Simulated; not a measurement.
# SrMg: energies, forces and stress near the listed structure

How do energy, forces, pressure and gap of SrMg change under further strains and shifts, swapped elements, distortions that keep the symmetry? Each case is one self-consistent run.

Method: DFT PBE, scalar-relativistic, plane waves, PAW.

### 1 Starting point

The structure is trigonal, space group R-3m (No. 166). The conventional cell has a = 4.084 Å, b = 4.084 Å, c = 16.567 Å, α = 90.00°, β = 90.00°, γ = 120.00°. Sr (site symmetry -3m) is surrounded by 6 Mg at 3.63 Å and 6 Sr at 4.08 Å. Around Mg (site symmetry -3m) lie 6 Sr at 3.63 Å and 6 Mg at 4.08 Å.

As a file:

```xyz
2
Lattice="2.0418 1.1788 5.5224 -2.0418 1.1788 5.5224 0.0000 -2.3577 5.5224" Properties=species:S:1:pos:R:3 pbc="T T T"
Sr    0.0000    0.0000    8.2836
Mg    0.0000    0.0000    0.0000
```

The structure comes from the Materials Project (structure only).

### 2 Substitution of an element, cell strained: Mg → Be, first probe

The change: Be takes all sites of Mg, and lengths are scaled by 0.920 as a first guess of the size; strain xx, yy, zz, yz, xz, xy = -3.7, -3.7, +5.3, +0.0, +0.0, +0.0 %.

input.yaml reads:

```yaml
crystal:
  lattice:
    - [1.8091583344, 1.0445180514, 5.3502562211]
    - [-1.8091583344, 1.0445180514, 5.3502562211]
    - [0.0, -2.0890361028, 5.3502562211]
  atoms:
    - { symbol: Sr, position: [0.5, 0.5, 0.5] }
    - { symbol: Be, position: [0.0, 0.0, 0.0] }
basis:
  ecutwfc: 420
kpoints:
  mp_grid: { grid: [6, 6, 6] }
hamiltonian:
  xc: pbe
scf:
  occupations: { method: gaussian, width: 0.1 }
output:
  forces: true
  stress: true
  eigenvalues: true
```

Run with:

```console
$ dft run input.yaml --threads 1 --pin off --max-ram 1331MiB --backend cpu --events-out ev --progress --plain --runs-dir out
```

Log, cut to the lines that bear on the results:

```text
Warning: RAYON_NUM_THREADS=1 ignored (pool sized by the plan → 1); use --threads N
[...]
Pseudopotentials: kind: paw
Pseudopotential: Sr, paw, valence charge 10, recommended cutoff 420 eV (normal), Sr.paw
Pseudopotential: Be, paw, valence charge 2, recommended cutoff 420 eV (normal), Be.paw
Functional definition: PBE
[...]
Crystal: 2 atoms, lattice volume = 60.662 Å³
Basis set: ecut = 420 eV, 1187 PW (Γ), FFT grids on a1−a3, a2−a3, a3, exchange–correlation on 50×50×80 points (8 copies of the dense FFT grid, shifted against one another)
Bands: 10, of which v1, the nominal top of the filled ones, is band 6 counted from 1 (5 counted from 0)
Symmetry: 12 space group operations
Space group: R-3m (ITA 166), of the structure as read, at distance tolerance 3.9e-5 Å
k-points: 32 of 216
[...]
SCF iter   1: F=—  HF=-3634.945039 eV  |F-HF|=—  |Δ(HF+E_count)|=         —  Δρ=2.93e-3  dr2=2.10e-2  ethr=1.77e-3  ⟨swp⟩=7.5  Hψ=2725  notcnv=0
[...]
SCF iter   7: F=-3634.942429 eV  HF=-3634.942429 eV  |F-HF|=3.33e-10  |Δ(HF+E_count)|=   4.44e-8  Δρ=8.49e-7  dr2=7.00e-10  ethr=8.33e-10  ⟨swp⟩=5.8  Hψ=1612  notcnv=0
[...]
SCF converged after 7 iterations
Free energy (F): -3634.942429 eV
[...]
E sigma→0 (E₀):  -3634.935518 eV
Entropy (-TS):   -0.013822 eV (-6.911 meV/atom)
Fermi energy:    5.102901 eV
[...]
--- Forces (eV/Å), atoms counted from 1 ---
  atom   1  Sr     0.00000000     0.00000000     0.00000000
  atom   2  Be     0.00000000     0.00000000     0.00000000
[...]
--- Stress (GPa, compression-positive) ---
        2.168706       0.000000       0.000000
        0.000000       2.168706       0.000000
        0.000000       0.000000      -7.032752
  P = ⅓ Tr σ = -0.8984 GPa (-8.984 kbar)
--- Band table (eV; the first three rows and the last of 32) ---
  k-point 0: bands = ["-30.5764", "-12.5278", "-12.3107", "-12.3107", "0.2792", "4.6851", "5.3858", "8.4835", "8.4835", "10.7209"]
[...]
```

Run time: 5.4 s. Hardware: 1 thread of an x86-64 CPU, shared host; peak memory 0.31 GiB.

### 3 Substitution of an element, cell strained: Mg → Be

input.yaml: that of step 2 with these lines changed.

```diff
@@ -11,3 +11,3 @@
 kpoints:
-  mp_grid: { grid: [6, 6, 6] }
+  mp_grid: { grid: [15, 15, 15] }
 hamiltonian:
```

Run with:

```console
$ dft run input.yaml --threads 1 --pin off --max-ram 1331MiB --backend cpu --events-out ev --progress --plain --runs-dir out
```

Log, cut to the lines that bear on the results:

```text
Warning: RAYON_NUM_THREADS=1 ignored (pool sized by the plan → 1); use --threads N
[...]
Pseudopotentials: kind: paw
Pseudopotential: Sr, paw, valence charge 10, recommended cutoff 420 eV (normal), Sr.paw
Pseudopotential: Be, paw, valence charge 2, recommended cutoff 420 eV (normal), Be.paw
Functional definition: PBE
[...]
Crystal: 2 atoms, lattice volume = 60.662 Å³
Basis set: ecut = 420 eV, 1187 PW (Γ), FFT grids on a1−a3, a2−a3, a3, exchange–correlation on 50×50×80 points (8 copies of the dense FFT grid, shifted against one another)
Bands: 10, of which v1, the nominal top of the filled ones, is band 6 counted from 1 (5 counted from 0)
Symmetry: 12 space group operations
Space group: R-3m (ITA 166), of the structure as read, at distance tolerance 3.9e-5 Å
k-points: 344 of 3375
[...]
SCF iter   1: F=—  HF=-3634.972041 eV  |F-HF|=—  |Δ(HF+E_count)|=         —  Δρ=2.69e-3  dr2=1.92e-2  ethr=1.77e-3  ⟨swp⟩=7.4  Hψ=29798  notcnv=0
[...]
SCF iter   6: F=-3634.969487 eV  HF=-3634.969487 eV  |F-HF|=3.82e-8  |Δ(HF+E_count)|=   2.74e-7  Δρ=6.59e-6  dr2=5.40e-8  ethr=8.33e-10  ⟨swp⟩=4.3  Hψ=18778  notcnv=0
[...]
SCF converged after 6 iterations
Free energy (F): -3634.969487 eV
[...]
E sigma→0 (E₀):  -3634.964183 eV
Entropy (-TS):   -0.010608 eV (-5.304 meV/atom)
Fermi energy:    5.119440 eV
[...]
--- Forces (eV/Å), atoms counted from 1 ---
  atom   1  Sr    -0.00000000     0.00000000     0.00000000
  atom   2  Be    -0.00000000     0.00000000     0.00000000
[...]
--- Stress (GPa, compression-positive) ---
        2.145945       0.000000       0.000000
        0.000000       2.145945       0.000000
        0.000000       0.000000      -6.722373
  P = ⅓ Tr σ = -0.8102 GPa (-8.102 kbar)
--- Band table (eV; the first three rows and the last of 344) ---
  k-point 0: bands = ["-30.5845", "-12.5356", "-12.3185", "-12.3185", "0.2797", "4.6820", "5.3861", "8.4785", "8.4785", "10.7244"]
[...]
```

Wall time 30 s (1 thread of an x86-64 CPU, shared host); peak memory 0.49 GiB.

### 4 Changing settings: ecutwfc 58.8 Ry, accuracy medium

input.yaml: that of step 3 with these lines changed.

```diff
@@ -9,3 +9,3 @@
 basis:
-  ecutwfc: 420
+  ecutwfc: "58.8 Ry"
 kpoints:
@@ -18,3 +18,4 @@
   forces: true
+  eigenvalues: true
   stress: true
-  eigenvalues: true
+accuracy: medium
```

Run with:

```console
$ dft run input.yaml --threads 1 --pin off --max-ram 1331MiB --backend cpu --events-out ev --progress --plain --runs-dir out
```

Log, cut to the lines that bear on the results:

```text
Warning: RAYON_NUM_THREADS=1 ignored (pool sized by the plan → 1); use --threads N
[...]
Pseudopotentials: kind: paw
Pseudopotential: Sr, paw, valence charge 10, recommended cutoff 420 eV (normal), Sr.paw
Pseudopotential: Be, paw, valence charge 2, recommended cutoff 420 eV (normal), Be.paw
Functional definition: PBE
[...]
Crystal: 2 atoms, lattice volume = 60.662 Å³
Basis set: ecut = 800.0147556320471 eV, 3133 PW (Γ), FFT grids on a1−a3, a2−a3, a3, exchange–correlation on 72×72×108 points (8 copies of the dense FFT grid, shifted against one another)
Bands: 10, of which v1, the nominal top of the filled ones, is band 6 counted from 1 (5 counted from 0)
Symmetry: 12 space group operations
Space group: R-3m (ITA 166), of the structure as read, at distance tolerance 3.9e-5 Å
k-points: 344 of 3375
[...]
SCF iter   1: F=—  HF=-3634.972379 eV  |F-HF|=—  |Δ(HF+E_count)|=         —  Δρ=2.71e-3  dr2=1.95e-2  ethr=1.77e-3  ⟨swp⟩=7.4  Hψ=30401  notcnv=0
[...]
SCF iter   7: F=-3634.969887 eV  HF=-3634.969887 eV  |F-HF|=3.33e-9  |Δ(HF+E_count)|=   2.36e-8  Δρ=1.46e-6  dr2=4.39e-9  ethr=8.33e-10  ⟨swp⟩=5.4  Hψ=15680  notcnv=0
[...]
SCF converged after 7 iterations
Free energy (F): -3634.969887 eV
[...]
E sigma→0 (E₀):  -3634.964583 eV
Entropy (-TS):   -0.010608 eV (-5.304 meV/atom)
Fermi energy:    5.119415 eV
[...]
--- Forces (eV/Å), atoms counted from 1 ---
  atom   1  Sr     0.00000000     0.00000000     0.00000000
  atom   2  Be     0.00000000     0.00000000     0.00000000
[...]
--- Stress (GPa, compression-positive) ---
        2.145491       0.000000      -0.000000
        0.000000       2.145491       0.000000
       -0.000000       0.000000      -6.722784
  P = ⅓ Tr σ = -0.8106 GPa (-8.106 kbar)
--- Band table (eV; the first three rows and the last of 344) ---
  k-point 0: bands = ["-30.5846", "-12.5356", "-12.3185", "-12.3185", "0.2798", "4.6821", "5.3860", "8.4786", "8.4786", "10.7240"]
[...]
```

It took 67 s on 1 thread of an x86-64 CPU, shared host; peak memory 0.79 GiB.

| run | ending | energy change | pressure (GPa) | gap (eV) | force (eV/Å) | cycles | time |
| --- | --- | --- | --- | --- | --- | --- | --- |
| step 3 | converged | 0 | -0.8 | 0.00 | 0.00 | 6 | 30 s |
| variant | converged | -0.2 meV/atom | -0.8 | 0.00 | 0.00 | 7 | 67 s |

Changing the cutoff and accuracy level leaves the energy as it was (-0.2 meV/atom). Cost: 7 SCF cycles against 6, 67 s against 30 s.

### 5 Substitution of an element, cell strained: Mg → Zn, first probe

The change: Zn takes all sites of Mg, and lengths are scaled by 0.966 as a first guess of the size; strain xx, yy, zz, yz, xz, xy = +1.7, +1.7, +1.7, +0.0, +0.0, +0.0 %.

input.yaml reads:

```yaml
crystal:
  lattice:
    - [2.0063010637, 1.1583384592, 5.4263839029]
    - [-2.0063010637, 1.1583384592, 5.4263839029]
    - [0.0, -2.3166769184, 5.4263839029]
  atoms:
    - { symbol: Sr, position: [0.5, 0.5, 0.5] }
    - { symbol: Zn, position: [0.0, 0.0, 0.0] }
basis:
  ecutwfc: 420
kpoints:
  mp_grid: { grid: [6, 6, 6] }
hamiltonian:
  xc: pbe
scf:
  occupations: { method: gaussian, width: 0.1 }
output:
  forces: true
  stress: true
  eigenvalues: true
```

Run with:

```console
$ dft run input.yaml --threads 1 --pin off --max-ram 1331MiB --backend cpu --events-out ev --progress --plain --runs-dir out
```

Log, cut to the lines that bear on the results:

```text
[...]
SCF converged after 7 iterations
Free energy (F): -6863.036898 eV
[...]
E sigma→0 (E₀):  -6863.028829 eV
Entropy (-TS):   -0.016139 eV (-8.069 meV/atom)
Fermi energy:    5.273031 eV
[...]
--- Forces (eV/Å), atoms counted from 1 ---
  atom   1  Sr    -0.00000000    -0.00000000    -0.00000000
  atom   2  Zn     0.00000000    -0.00000000     0.00000000
[...]
--- Stress (GPa, compression-positive) ---
       -0.082995       0.000000       0.000000
        0.000000      -0.082995      -0.000000
        0.000000      -0.000000      -4.306705
  P = ⅓ Tr σ = -1.4909 GPa (-14.909 kbar)
--- Band table (eV; the first three rows and the last of 32) ---
  k-point 0: bands = ["-30.8721", "-12.8610", "-12.7449", "-12.7449", "-1.5430", "-1.5200", "-1.5200", "-1.4957", "-1.4957", "0.0542", "5.0177", "5.9619", "8.2247", "8.2247", "9.7955"]
[...]
```

Wall time 8 s (1 thread of an x86-64 CPU, shared host); peak memory 0.36 GiB.

### 6 One element swapped, cell strained: Mg → Zn

input.yaml: that of step 5 with these lines changed.

```diff
@@ -11,3 +11,3 @@
 kpoints:
-  mp_grid: { grid: [6, 6, 6] }
+  mp_grid: { grid: [12, 12, 12] }
 hamiltonian:
@@ -20 +20,2 @@
   eigenvalues: true
+  populations: true
```

Run with:

```console
$ dft run input.yaml --threads 1 --pin off --max-ram 1331MiB --backend cpu --events-out ev --progress --plain --runs-dir out
```

Log, cut to the lines that bear on the results:

```text
Warning: RAYON_NUM_THREADS=1 ignored (pool sized by the plan → 1); use --threads N
[...]
Pseudopotentials: kind: paw
Pseudopotential: Sr, paw, valence charge 10, recommended cutoff 420 eV (normal), Sr.paw
Pseudopotential: Zn, paw, valence charge 12, recommended cutoff 420 eV (normal), Zn.paw
Functional definition: PBE
[...]
Crystal: 2 atoms, lattice volume = 75.665 Å³
Basis set: ecut = 420 eV, 1489 PW (Γ), FFT grids on a1−a3, a2−a3, a3, exchange–correlation on 54×54×80 points (8 copies of the dense FFT grid, shifted against one another)
Bands: 15, of which v1, the nominal top of the filled ones, is band 11 counted from 1 (10 counted from 0)
Symmetry: 12 space group operations
Space group: R-3m (ITA 166), of the structure as read, at distance tolerance 4.2e-5 Å
k-points: 189 of 1728
[...]
SCF converged after 7 iterations
Free energy (F): -6863.056944 eV
[...]
E sigma→0 (E₀):  -6863.050997 eV
Entropy (-TS):   -0.011894 eV (-5.947 meV/atom)
Fermi energy:    5.299897 eV
[...]
--- Forces (eV/Å), atoms counted from 1 ---
  atom   1  Sr     0.00000000     0.00000000     0.00000000
  atom   2  Zn    -0.00000000     0.00000000    -0.00000000
[...]
--- Stress (GPa, compression-positive) ---
       -0.110066       0.000000      -0.000000
        0.000000      -0.110066      -0.000000
        0.000000      -0.000000      -4.562790
  P = ⅓ Tr σ = -1.5943 GPa (-15.943 kbar)
--- Band table (eV; the first three rows and the last of 189) ---
  k-point 0: bands = ["-30.8848", "-12.8711", "-12.7584", "-12.7584", "-1.5394", "-1.5168", "-1.5168", "-1.4922", "-1.4922", "0.0576", "5.0131", "5.9618", "8.2145", "8.2145", "9.7880"]
[...]
--- Löwdin populations: 2 sites ---
  site symbol       q [e]
     0     Sr      9.3691
     1     Zn     11.7525
  spilling = 0.039931 (of n_electrons = 22.000000)
```

It took 35 s on 1 thread of an x86-64 CPU, shared host; peak memory 0.47 GiB.

By site:

```csv
atom,Löwdin electrons
Sr1,9.37
Zn2,11.75
```

The Löwdin counts miss 0.88 of the 22 electrons, which the atomic orbitals do not span, so they are no charges.

### 7 A change within the space group

Against the listed cell: strain xx, yy, zz, yz, xz, xy = -3.6, -3.6, +5.4, +0.0, +0.0, +0.0 %.

input.yaml reads:

```yaml
crystal:
  lattice:
    - [1.9690573388, 1.1368357846, 5.8226692874]
    - [-1.9690573388, 1.1368357846, 5.8226692874]
    - [0.0, -2.2736715692, 5.8226692874]
  atoms:
    - { symbol: Sr, position: [0.5, 0.5, 0.5] }
    - { symbol: Mg, position: [0.0, 0.0, 0.0] }
basis:
  ecutwfc: 420
kpoints:
  mp_grid: { grid: [12, 12, 12] }
hamiltonian:
  xc: pbe
scf:
  occupations: { method: gaussian, width: 0.1 }
output:
  forces: true
  stress: true
  eigenvalues: true
  write_density: true
  write_potential: true
  elf: true
  volumetric_format: npy
```

Run with:

```console
$ dft run input.yaml --threads 1 --pin off --max-ram 1331MiB --backend cpu --events-out ev --progress --plain --runs-dir out
```

Log:

```text
Warning: RAYON_NUM_THREADS=1 ignored (pool sized by the plan → 1); use --threads N
basis.fft_grid_basis auto: the FFT boxes are laid along the combinations [[1, -1, 0], [0, 1, 0], [0, -1, 1]] of the cell's own vectors, 3.938, 6.251 and 3.938 Å long. The dense box has 27×45×27 points. Along the cell's own vectors, as sized, it would have 45×45×45, 2.78 times as many. Of the 12 symmetry operations that the crystal satisfies within crystal.symmetry.tolerance (time reversal apart; of a slab, those that keep its plane) the dense box along the cell's own vectors carries 12, and the one as laid loses 8 of those. basis.fft_grid_basis: typed keeps the cell's own vectors: state it where this run's energies or levels are differenced outside the engine with another run's, or held beside a run that keeps those vectors. Those combinations have planes normal to reciprocal vector 3, as the cell's own vectors have. Each planar average written beside output.write_density, output.write_potential has a row for each plane of the box: 27. The volumetric files lie along those combinations, not along the cell's own vectors: a cube or XSF file states them, and fields.json those of NumPy files.
Engine: dft, x86_64-unknown-linux-gnu
Pseudopotentials: kind: paw
Pseudopotential: Sr, paw, valence charge 10, recommended cutoff 420 eV (normal), Sr.paw
Pseudopotential: Mg, paw, valence charge 10, recommended cutoff 420 eV (normal), Mg.paw
Functional definition: PBE
  parameter kappa = 0.804
  parameter beta = 0.06672455060314922
  exchange = pbe_x(kappa = kappa, mu = beta*pi^2/3)
  correlation = pbe_c(beta = beta)
Crystal: 2 atoms, lattice volume = 78.204 Å³
Basis set: ecut = 420 eV, 1525 PW (Γ), FFT grids on a1−a2, a2, −a2+a3, exchange–correlation on 54×90×54 points (8 copies of the dense FFT grid, shifted against one another)
Bands: 14, of which v1, the nominal top of the filled ones, is band 10 counted from 1 (9 counted from 0)
Symmetry: 12 space group operations
Space group: R-3m (ITA 166), of the structure as read, at distance tolerance 4.3e-5 Å
k-points: 189 of 1728
Non-local potential: Sr, projectors of the file, l = 0: 3, l = 1: 2, l = 2: 2
Non-local potential: Mg, projectors of the file, l = 0: 3, l = 1: 2, l = 2: 1
PAW form: soft (Blöchl's): semilocal exchange-correlation on the pseudo side does not see the compensation charge
PAW one-centre angular grid: Sr, 110 points (default); XC on 64 Gauss nodes
PAW one-centre angular grid: Mg, 110 points (default); XC on 64 Gauss nodes
Initial density: superposition of atomic densities (neutral atoms: chi_scale 0, normalization atom), corrected by the library's trained network
Initial wavefunctions: pseudopotential atomic-orbital guess
Functional: x = pbe(κ = 0.804, μ = 0.2195149727645171), c = pbe(β = 0.06672455060314922)
SCF iter   1: F=—  HF=-5467.772165 eV  |F-HF|=—  |Δ(HF+E_count)|=         —  Δρ=1.10e-3  dr2=3.85e-3  ethr=1.77e-3  ⟨swp⟩=7.9  Hψ=18138  notcnv=0
preconditioner: auto → Kerker (q_TF=auto, 2.174 Å⁻¹)  [metal: Δε(μ)=0.008 eV  Ē_g=3.595 eV  σ=0.100 eV  W_gap=0.04  n_scr=16 (ndim 8)  ℏωp=8.4 eV  f_vac=0.000  D(μ)=2.53/eV (n_scr^D=22)]
SCF iter   2: F=—  HF=-5467.772295 eV  |F-HF|=—  |Δ(HF+E_count)|=   1.30e-4  Δρ=6.09e-4  dr2=1.28e-3  ethr=1.93e-5  ⟨swp⟩=2.3  Hψ=5653  notcnv=0
SCF iter   3: F=—  HF=-5467.772184 eV  |F-HF|=—  |Δ(HF+E_count)|=   1.11e-4  Δρ=2.45e-4  dr2=1.08e-4  ethr=6.41e-6  ⟨swp⟩=1.9  Hψ=2969  notcnv=0
SCF iter   4: F=—  HF=-5467.772162 eV  |F-HF|=—  |Δ(HF+E_count)|=   2.17e-5  Δρ=9.82e-5  dr2=1.13e-5  ethr=5.41e-7  ⟨swp⟩=2.5  Hψ=4336  notcnv=0
SCF iter   5: F=—  HF=-5467.772160 eV  |F-HF|=—  |Δ(HF+E_count)|=   1.60e-6  Δρ=4.05e-5  dr2=2.05e-6  ethr=5.65e-8  ⟨swp⟩=2.1  Hψ=4247  notcnv=0
SCF iter   6: F=—  HF=-5467.772160 eV  |F-HF|=—  |Δ(HF+E_count)|=   3.82e-7  Δρ=1.53e-5  dr2=3.12e-7  ethr=1.03e-8  ⟨swp⟩=1.6  Hψ=3447  notcnv=0
SCF iter   7: F=-5467.772160 eV  HF=-5467.772160 eV  |F-HF|=2.15e-8  |Δ(HF+E_count)|=   6.04e-8  Δρ=4.80e-6  dr2=2.43e-8  ethr=5.00e-10  ⟨swp⟩=10.7  Hψ=20398  notcnv=0
SCF 1 converged in 7 iterations: F = -5467.772160 eV  dr2 = 2.43e-8
SCF converged after 7 iterations
Free energy (F): -5467.772160 eV
Harris-Foulkes:  -5467.772160 eV  (|F-HF|=2.15e-8)
Internal energy: -5467.759216 eV  (E = F + TS)
E sigma→0 (E₀):  -5467.765688 eV
Entropy (-TS):   -0.012944 eV (-6.472 meV/atom)
Fermi energy:    4.947944 eV
--- Per-component energies (eV) ---
  E_band       = -498.353695
  E_kinetic    = 316.736841
  E_local      = -2496.346582  (includes V_loc(G=0)·N_el)
  E_nonlocal   = 298.862150
  E_hartree    = 824.145755
  E_xc         = -199.430154
  E_vxc        = -195.647184  (∫ρ·V_xc dr)
  E_paw        = -2987.843976  (= ΣΔE_a)
  E_vpaw       = -70.252310  (= ΣTr[D̂ρ^β])
  E_aug_tail   = -0.000005  (compensation charges beyond the density's cutoff)
  E_ewald      = -1223.883245
  E_smearing   = -0.012944  (= −TS)
  E_closure    = -0.000000  (closes the sum)
  Σ components = -5467.772160   (vs F -5467.772160, Δ=0.00e0)
--- Forces (eV/Å), atoms counted from 1 ---
  atom   1  Sr     0.00000000    -0.00000000     0.00000000
  atom   2  Mg    -0.00000000    -0.00000000    -0.00000000
  max |Σ_I F_I| component: 5.05e-29 eV/Å
--- Stress (GPa, compression-positive) ---
        0.343893       0.000000       0.000000
        0.000000       0.343893      -0.000000
        0.000000      -0.000000      -0.692836
  P = ⅓ Tr σ = -0.0017 GPa (-0.017 kbar)
--- Band table (eV; the first three rows and the last of 189) ---
  k-point 0: bands = ["-71.2637", "-38.0254", "-38.0254", "-38.0098", "-31.1185", "-13.1271", "-12.9834", "-12.9834", "0.3291", "4.3257", "5.1385", "7.8465", "7.8465", "9.4062"]
  k-point 1: bands = ["-71.2637", "-38.0255", "-38.0254", "-38.0098", "-31.1166", "-13.1236", "-13.0071", "-12.9888", "0.4359", "4.4072", "5.1774", "7.6166", "7.9670", "9.2585"]
  k-point 2: bands = ["-71.2637", "-38.0258", "-38.0255", "-38.0097", "-31.1115", "-13.1140", "-13.0711", "-13.0033", "0.7495", "4.5840", "5.3472", "7.0844", "8.3223", "8.7427"]
  k-point 188: bands = ["-71.2637", "-38.0254", "-38.0254", "-38.0098", "-31.1184", "-13.1325", "-12.9835", "-12.9835", "1.2825", "2.0364", "6.7233", "7.7894", "7.7894", "9.5413"]
```

Run time: 55 s. Hardware: 1 thread of an x86-64 CPU, shared host; peak memory 0.46 GiB.

The maps below are laid out on this run's own conventional cell (a, b, c = 3.938, 3.938, 17.468 Å).

Density in a lattice plane of the grid's cell (edges 3.94 and 17.47 Å, at 0.000 of the third edge), which holds Sr and Mg.

Values in e/Å³, 12 rows by 6 columns:
```
 0.09  0.08  0.06  0.05  0.06  0.08
 0.05  0.06  0.13  0.28  0.13  0.06
 0.04  0.05  0.06  0.07  0.06  0.05
 0.04  0.05  0.07  0.08  0.07  0.05
 0.08  0.06  0.06  0.06  0.06  0.06
 1.09  2.07  0.15  0.05  0.15  2.07
 0.08  0.06  0.06  0.06  0.06  0.06
 0.04  0.05  0.07  0.08  0.07  0.05
 0.04  0.05  0.06  0.07  0.06  0.05
 0.05  0.06  0.13  0.28  0.13  0.06
 0.09  0.08  0.06  0.05  0.06  0.08
31.42  1.34  0.07  0.05  0.07  1.34
```
Columns run along the first of these edges and rows up along the second, over one cell in 6 and 12 even steps from the bottom left corner. Atoms in the plane (fractional): Sr at (0.00, 0.50), Mg at (0.00, 0.00).

ELF in the same plane.

Ten even steps from '0' (0.00) to '9' (0.84):
```
126462
972027
521412
411211
444344
455455
344244
015751
961416
092229
961416
015751
344244
455455
444344
411211
521412
972027
126462
234543
```
Columns run along the first of these edges and rows up along the second, over one cell in 6 and 20 even steps from the bottom left corner. Atoms in the plane (fractional): Sr at (0.00, 0.50), Mg at (0.00, 0.00).

Both are smooth fields of the valence electrons: close to the nuclei they are not physical.

The highest ELF values outside the cores: 0.82 beside Mg, off the lines to its neighbours, 1.6 Å from Mg.

(Continued in part 2 of 2.)
